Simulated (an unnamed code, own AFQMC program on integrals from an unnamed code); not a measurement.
# The fluorine atom (doublet): quantum Monte Carlo beside coupled cluster, cc-pVDZ

Aim: compute the fluorine atom (doublet) with auxiliary-field quantum Monte Carlo on the same integrals as coupled cluster, and set the energies side by side.

Method: cc-pVDZ, frozen cores; program: unnamed code, Gaussian basis, and an in-house AFQMC program on its integrals; all values are calculated.

To be run: Full CI; PBE (unrestricted); r2SCAN (unrestricted); PBE0 (unrestricted); B3LYP (unrestricted); wB97M-V (unrestricted); B2PLYP (unrestricted); CCSD(T) on UHF; Full CI; Full CI (quartet); CCSDT(Q) on UHF; CCSDTQ on UHF; Phaseless AFQMC, CISD trial on UHF; Phaseless AFQMC, single-determinant trial on UHF; Free-projection AFQMC, CISD trial on UHF.

## (1) The atom

A free atom, in its lowest state of this spin that the program finds.

1 atom, charge 0, spin multiplicity 2.

## (2) Full CI

in.yaml reads:

```yaml
crystal:
  periodic: [false, false, false]
  atoms:
    - {symbol: F, position_ang: [0.000000, 0.000000, 0.000000]}
basis:
  gaussian: {orbitals: cc-pVDZ}
magnetization: {spin_polarized: false, initial_magnetization: 1}
correlation: {method: fci, electrons: outside_noble_gas}
```

Launch:

```bash
$ dft run in.yaml --threads 1 --pin off --events-out ev --progress --plain --max-ram 15360MiB --backend cuda --devices 0, --max-vram 18GiB
```

The program printed:

```text
Functional definition: HF
  name "HF"
  cite "Fock, Z. Phys. 61, 126 (1930) doi:10.1007/BF01340294"
  parent pbe
  exchange = exact_x
  correlation = 0
92 factors; integrals over basis functions are off by at most 2.8e-8 eV
mean field evaluation 1: about -2703.9526 eV, gradient 5.9e0 eV
mean field evaluation 2: about -2703.9526 eV, gradient 5.9e0 eV
mean field evaluation 4: about -2704.0458 eV, gradient 3.4e-1 eV
mean field evaluation 8: about -2704.0461 eV, gradient 2.6e-5 eV
mean field evaluation 16: about -2704.0461 eV, gradient 9.1e-7 eV
mean field -2704.04611722 eV, -99.3718619394 hartree, gradient 1.0e-6 eV, S^2 0.750000; 3 other end points of the search recorded, 0 dependent functions left out
mean field evaluation 32: about -2704.1249 eV, gradient 2.0e0 eV
1 core orbitals not correlated: weight in the atoms' cores, before any rotation towards them, 1.000 or more for the frozen orbitals, at most 0.000 for the correlated occupied ones
reference -2704.04611722 eV, -99.3718619394 hartree; 4, 3 occupied and 9, 10 virtual orbitals, 92 factors
state -2708.28763988 eV, -99.5277350223 hartree
Total energy: -2708.28763988 eV, -99.5277350223 hartree
```

Wall time 5.5 s (1 × NVIDIA H100 80GB HBM3 with 1 thread of AMD EPYC 7R13 (Zen 3), shared host).

From the report: 25,620 determinants, symmetry B2u.

## (3) PBE (unrestricted)

in.yaml reads:

```yaml
crystal:
  periodic: [false, false, false]
  atoms:
    - {symbol: F, position_ang: [0.000000, 0.000000, 0.000000]}
basis:
  gaussian: {orbitals: cc-pVDZ}
magnetization: {spin_polarized: true, initial_magnetization: 1}
hamiltonian: {xc: {name: PBE}}
output: {orbitals: {seedname: orbitals}}
```

Launch:

```bash
$ dft run in.yaml --threads 1 --pin off --events-out ev --progress --plain --max-ram 5120MiB --backend cpu
```

The program printed:

```text
Functional definition: PBE
  name "PBE"
  cite "Perdew, Burke & Ernzerhof, Phys. Rev. Lett. 77, 3865 (1996) doi:10.1103/PhysRevLett.77.3865"
  parent pbe
  parameter kappa = 0.804
  parameter beta = 0.06672455060314922
  exchange = pbe_x(kappa = kappa, mu = beta*pi^2/3)
  correlation = pbe_c(beta = beta)
116 factors; their error is unknown
mean field evaluation 1: about -2710.8416 eV, gradient 6.0e0 eV
mean field evaluation 2: about -2710.8818 eV, gradient 4.4e0 eV
mean field evaluation 4: about -2710.9364 eV, gradient 6.2e-3 eV
mean field evaluation 8: about -2710.9284 eV, gradient 3.9e-5 eV
mean field evaluation 16: about -2710.7709 eV, gradient 7.5e0 eV
mean field evaluation 32: about -2710.9284 eV, gradient 3.1e-5 eV
mean field -2710.92839090 eV, -99.6247808324 hartree, gradient 7.0e-6 eV, S^2 0.750700; 6 other end points of the search recorded, 0 dependent functions left out
reference -2710.92839370 eV, -99.6247809351 hartree; 5, 4 occupied and 9, 10 virtual orbitals, 116 factors
Total energy: -2710.92839370 eV, -99.6247809351 hartree
```

Run time: 0.33 s. Hardware: 1 thread of AMD EPYC 7R13 (Zen 3), shared host.

From the report: ⟨S²⟩ of the determinant 0.751 (pure doublet: 0.75).

## (4) r2SCAN (unrestricted)

in.yaml: that of step 3 with these lines changed.

```diff
@@ -7,3 +7,2 @@
 magnetization: {spin_polarized: true, initial_magnetization: 1}
-hamiltonian: {xc: {name: PBE}}
-output: {orbitals: {seedname: orbitals}}
+hamiltonian: {xc: {name: r2SCAN}}
```

Same command.

The program printed:

```text
Functional definition: r2SCAN
  name "r2SCAN"
  cite "Furness, Kaplan, Ning, Perdew & Sun, J. Phys. Chem. Lett. 11, 8208 (2020) doi:10.1021/acs.jpclett.0c02405"
  cite "Furness, Kaplan, Ning, Perdew & Sun, J. Phys. Chem. Lett. 11, 9248 (2020) doi:10.1021/acs.jpclett.0c03077"
  parent r2scan
  parameter k0 = 0.174
  parameter k1 = 0.065
  parameter a1 = 4.9479
  exchange = r2scan_x(k0 = k0, k1 = k1, a1 = a1)
  correlation = r2scan_c
116 factors; their error is unknown
mean field evaluation 1: about -2712.5120 eV, gradient 6.1e0 eV
mean field evaluation 2: about -2712.5779 eV, gradient 3.1e0 eV
mean field evaluation 4: about -2712.6046 eV, gradient 1.0e-2 eV
mean field evaluation 8: about -2712.5978 eV, gradient 3.4e-4 eV
mean field -2712.59776699 eV, -99.6861292720 hartree, gradient 2.0e-6 eV, S^2 0.751262; 0 other end points of the search recorded, 0 dependent functions left out
reference -2712.59776787 eV, -99.6861293044 hartree; 5, 4 occupied and 9, 10 virtual orbitals, 116 factors
Total energy: -2712.59776787 eV, -99.6861293044 hartree
```

It took 0.34 s on 1 thread of AMD EPYC 7R13 (Zen 3), shared host.

From the report: ⟨S²⟩ of the determinant 0.751 (pure doublet: 0.75).

## (5) PBE0 (unrestricted)

in.yaml: that of step 4 with these lines changed.

```diff
@@ -7,2 +7,3 @@
 magnetization: {spin_polarized: true, initial_magnetization: 1}
-hamiltonian: {xc: {name: r2SCAN}}
+hamiltonian: {xc: {name: PBE0}}
+output: {orbitals: {seedname: orbitals}}
```

The command is unchanged.

The program printed:

```text
Functional definition: PBE0
  name "PBE0"
  cite "Adamo & Barone, J. Chem. Phys. 110, 6158 (1999) doi:10.1063/1.478522"
  cite "Perdew, Burke & Ernzerhof, Phys. Rev. Lett. 77, 3865 (1996) doi:10.1103/PhysRevLett.77.3865"
  parent pbe
  parameter a = 0.25
  parameter kappa = 0.804
  parameter beta = 0.06672455060314922
  exchange = (1 - a)*pbe_x(kappa = kappa, mu = beta*pi^2/3) + a*exact_x
  correlation = pbe_c(beta = beta)
71 factors; integrals over basis functions are off by at most 1.5e-4 eV
mean field evaluation 1: about -2711.1618 eV, gradient 5.0e0 eV
mean field evaluation 2: about -2711.2170 eV, gradient 1.6e0 eV
mean field evaluation 4: about -2711.2247 eV, gradient 2.3e-2 eV
mean field evaluation 8: about -2711.2247 eV, gradient 2.0e-4 eV
mean field -2711.22466458 eV, -99.6356686893 hartree, gradient 4.4e-6 eV, S^2 0.750912; 0 other end points of the search recorded, 0 dependent functions left out
reference -2711.22466668 eV, -99.6356687664 hartree; 5, 4 occupied and 9, 10 virtual orbitals, 71 factors
Total energy: -2711.22466668 eV, -99.6356687664 hartree
```

It took 0.15 s on 1 thread of AMD EPYC 7R13 (Zen 3), shared host.

From the report: ⟨S²⟩ of the determinant 0.751 (pure doublet: 0.75).

## (6) B3LYP (unrestricted)

in.yaml: that of step 5 with these lines changed.

```diff
@@ -7,3 +7,2 @@
 magnetization: {spin_polarized: true, initial_magnetization: 1}
-hamiltonian: {xc: {name: PBE0}}
-output: {orbitals: {seedname: orbitals}}
+hamiltonian: {xc: {name: B3LYP}}
```

The command is unchanged.

The program printed, shortened:

```text
Functional definition: B3LYP
  name "B3LYP"
  cite "Stephens, Devlin, Chabalowski & Frisch, J. Phys. Chem. 98, 11623 (1994) doi:10.1021/j100096a001"
  cite "Becke, Phys. Rev. A 38, 3098 (1988) doi:10.1103/PhysRevA.38.3098"
  cite "Lee, Yang & Parr, Phys. Rev. B 37, 785 (1988) doi:10.1103/PhysRevB.37.785"
  cite "Vosko, Wilk & Nusair, Can. J. Phys. 58, 1200 (1980) doi:10.1139/p80-159"
[...]
71 factors; integrals over basis functions are off by at most 1.5e-4 eV
[...]
mean field -2713.69901485 eV, -99.7265993844 hartree, gradient 3.2e-6 eV, S^2 0.750831; 0 other end points of the search recorded, 0 dependent functions left out
reference -2713.69905137 eV, -99.7266007266 hartree; 5, 4 occupied and 9, 10 virtual orbitals, 71 factors
Total energy: -2713.69905137 eV, -99.7266007266 hartree
```

It took 0.18 s on 1 thread of AMD EPYC 7R13 (Zen 3), shared host.

From the report: ⟨S²⟩ of the determinant 0.751 (pure doublet: 0.75).

## (7) wB97M-V (unrestricted)

in.yaml: that of step 6 with these lines changed.

```diff
@@ -7,2 +7,3 @@
 magnetization: {spin_polarized: true, initial_magnetization: 1}
-hamiltonian: {xc: {name: B3LYP}}
+hamiltonian: {xc: {name: wB97M-V}}
+output: {orbitals: {seedname: orbitals}}
```

Same command.

The program printed, shortened:

```text
Functional definition: wB97M-V
  name "wB97M-V"
  cite "Mardirossian & Head-Gordon, J. Chem. Phys. 144, 214110 (2016) doi:10.1063/1.4952647"
  cite "Becke, J. Chem. Phys. 107, 8554 (1997) doi:10.1063/1.475007"
  cite "Vydrov & Van Voorhis, J. Chem. Phys. 133, 244103 (2010) doi:10.1063/1.3521275"
  # Of w^i u^j: cxij and so on, Table III.
[...]
  gx(w, u) = 1 - cx + cx01*u + cx10*w
  gss(w, u) = css00 + css04*u^4 + css10*w + css20*w^2 + css43*w^4*u^3
  gos(w, u) = cos00 + cos10*w + (cos20 + cos21*u)*w^2 + (cos60 + cos61*u)*w^6
[...]
      + integral(e_c_pw_mod_opposite_spin*gos(b97_w_opposite, b97_u_opposite)) + vv10(b, c)
71 factors; integrals over basis functions are off by at most 1.5e-4 eV
15 factors; integrals over basis functions are off by at most 8.9e-5 eV
[...]
mean field -2713.04107970 eV, -99.7024207136 hartree, gradient 2.6e-5 eV, S^2 0.750946; 0 other end points of the search recorded, 0 dependent functions left out
reference -2713.04108484 eV, -99.7024209026 hartree; 5, 4 occupied and 9, 10 virtual orbitals, 71 factors
Total energy: -2713.04108484 eV, -99.7024209026 hartree
```

Wall time 0.39 s (1 thread of AMD EPYC 7R13 (Zen 3), shared host).

From the report: ⟨S²⟩ of the determinant 0.751 (pure doublet: 0.75).

## (8) B2PLYP (unrestricted)

in.yaml reads:

```yaml
crystal:
  periodic: [false, false, false]
  atoms:
    - {symbol: F, position_ang: [0.000000, 0.000000, 0.000000]}
basis:
  gaussian: {orbitals: cc-pVDZ}
magnetization: {spin_polarized: true, initial_magnetization: 1}
hamiltonian: {xc: {name: B2PLYP}}
correlation: {electrons: outside_noble_gas}
```

The command is unchanged.

The program printed, shortened:

```text
Functional definition: B2PLYP
  name "B2PLYP"
  cite "Grimme, J. Chem. Phys. 124, 034108 (2006) doi:10.1063/1.2148954"
  cite "Becke, Phys. Rev. A 38, 3098 (1988) doi:10.1103/PhysRevA.38.3098"
  cite "Lee, Yang & Parr, Phys. Rev. B 37, 785 (1988) doi:10.1103/PhysRevB.37.785"
[...]
71 factors; integrals over basis functions are off by at most 1.5e-4 eV
[...]
mean field -2710.72689930 eV, -99.6173761526 hartree, gradient 9.5e-7 eV, S^2 0.751228; 0 other end points of the search recorded, 0 dependent functions left out
1 core orbitals not correlated: weight in the atoms' cores, before any rotation towards them, 1.000 or more for the frozen orbitals, at most 0.000 for the correlated occupied ones
reference -2710.72692283 eV, -99.6173770173 hartree; 4, 3 occupied and 9, 10 virtual orbitals, 71 factors
second order -4.38857691 eV of doubles, -0.00000000 eV of singles
Total energy: -2711.91183860 eV, -99.6609218686 hartree
```

Run time: 0.15 s. Hardware: 1 thread of AMD EPYC 7R13 (Zen 3), shared host.

From the report: ⟨S²⟩ of the determinant 0.751 (pure doublet: 0.75).

## (9) CCSD(T) on UHF

in.yaml reads:

```yaml
crystal:
  periodic: [false, false, false]
  atoms:
    - {symbol: F, position_ang: [0.000000, 0.000000, 0.000000]}
basis:
  gaussian: {orbitals: cc-pVDZ}
magnetization: {spin_polarized: true, initial_magnetization: 1}
correlation: {method: ccsd_t, electrons: outside_noble_gas, hamiltonian_folder: ham}
```

Launch:

```bash
$ dft run in.yaml --threads 1 --pin off --events-out ev --progress --plain --max-ram 15360MiB --backend cuda --devices 0, --max-vram 18GiB
```

The program printed, shortened:

```text
Functional definition: HF
  name "HF"
  cite "Fock, Z. Phys. 61, 126 (1930) doi:10.1007/BF01340294"
  parent pbe
[...]
71 factors; integrals over basis functions are off by at most 1.5e-4 eV
[...]
mean field -2704.13804685 eV, -99.3752402910 hartree, gradient 4.4e-7 eV, S^2 0.752006; 4 other end points of the search recorded, 0 dependent functions left out
1 core orbitals not correlated: weight in the atoms' cores, before any rotation towards them, 1.000 or more for the frozen orbitals, at most 0.000 for the correlated occupied ones
reference -2704.13804685 eV, -99.3752402910 hartree; 4, 3 occupied and 9, 10 virtual orbitals, 71 factors
second order -3.82590291 eV of doubles, -0.00000000 eV of singles
cycle   1  -4.06317916 eV  change   -2.4e-1 eV  update   1.9e-2
[...]
cycle   7  -4.12113560 eV  change   -4.8e-7 eV  update   1.7e-6
perturbative correction -0.02406047 eV, -0.0008842060 hartree
Total energy: -2708.28324292 eV, -99.5275734371 hartree
```

It took 2.1 s on 1 × NVIDIA H100 80GB HBM3 with 1 thread of AMD EPYC 7R13 (Zen 3), shared host.

From the report: ⟨S²⟩ of the determinant 0.752 (pure doublet: 0.75); correlation -4.1452 eV; T1 0.003; largest double amplitude 0.05.

This run also writes the integrals to the folder ham.

## (10) Full CI

in.yaml reads:

```yaml
hamiltonian:
  integrals:
    folder: ../ham
correlation: {method: fci}
```

The command is unchanged.

The program printed:

```text
Functional definition: HF
  name "HF"
  cite "Fock, Z. Phys. 61, 126 (1930) doi:10.1007/BF01340294"
  parent pbe
  exchange = exact_x
  correlation = 0
reference -2704.13804685 eV, -99.3752402910 hartree; 4, 3 occupied and 9, 10 virtual orbitals, 71 factors
state -2708.28861206 eV, -99.5277707491 hartree
Total energy: -2708.28861206 eV, -99.5277707491 hartree
```

It took 5.5 s on 1 × NVIDIA H100 80GB HBM3 with 1 thread of AMD EPYC 7R13 (Zen 3), shared host.

From the report: 25,620 determinants.

(Continued in part 2 of 2.)
